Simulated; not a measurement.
# ZrBeB: the cost of one run

Computed with an electronic-structure code (DFT PBE, scalar-relativistic, plane waves, PAW, unless a step's input says otherwise).

### Step 1. The structure to begin with

It takes space group P-6m2 (No. 187, hexagonal). The conventional cell has a = 3.413 Å, b = 3.413 Å, c = 3.496 Å, α = 90.00°, β = 90.00°, γ = 120.00°. Around Zr (site symmetry -6m2) lie 6 Be at 2.63 Å and 6 B at 2.63 Å. B (site symmetry -6m2) is surrounded by 3 Be at 1.97 Å and 6 Zr at 2.63 Å.

Structure file:

```cif
data_structure
_symmetry_space_group_name_H-M 'P-6m2'
_symmetry_Int_Tables_number 187
_cell_length_a 3.4133
_cell_length_b 3.4133
_cell_length_c 3.4960
_cell_angle_alpha 90.000
_cell_angle_beta 90.000
_cell_angle_gamma 120.000
_cell_volume 35.27
loop_
_atom_site_label
_atom_site_type_symbol
_atom_site_symmetry_multiplicity
_atom_site_Wyckoff_symbol
_atom_site_fract_x
_atom_site_fract_y
_atom_site_fract_z
_atom_site_occupancy
Zr1 Zr 1 a 0.00000 0.00000 0.00000 1
Be1 Be 1 d 0.33333 0.66667 0.50000 1
B1 B 1 f 0.66667 0.33333 0.50000 1
```

The structure comes from the Materials Project (structure only).

### Step 2. Self-consistent density

The input, input.yaml:

```yaml
crystal:
  lattice:
    - [3.4132671131, 0.0, 0.0]
    - [-1.7066335565, 2.9559760298, 0.0]
    - [0.0, 0.0, 3.49602313]
  atoms:
    - { symbol: Zr, position: [0.0, 0.0, 0.0] }
    - { symbol: Be, position: [0.33333333, 0.66666667, 0.5] }
    - { symbol: B, position: [0.66666667, 0.33333333, 0.5] }
basis:
  ecutwfc: 500
  fft_grid_basis: typed
kpoints:
  mp_grid: { grid: [12, 12, 10] }
hamiltonian:
  xc: pbe
  pseudopotentials: { kind: paw }
scf:
  occupations: { method: gaussian, width: 0.05 }
output:
  forces: true
  stress: true
  eigenvalues: true
  bader: true
  write_density: true
  volumetric_format: npy
  elf: true
```

The run is started by

```console
dft run input.yaml --threads 1 --pin off --max-ram 2560MiB --backend cpu --events-out ev --progress --plain --runs-dir out
```

**Question.** How long does this run take on 1 thread of Arm Neoverse N1, shared host, and how much memory does it need?

About 65 s, with a peak of 0.38 GiB.
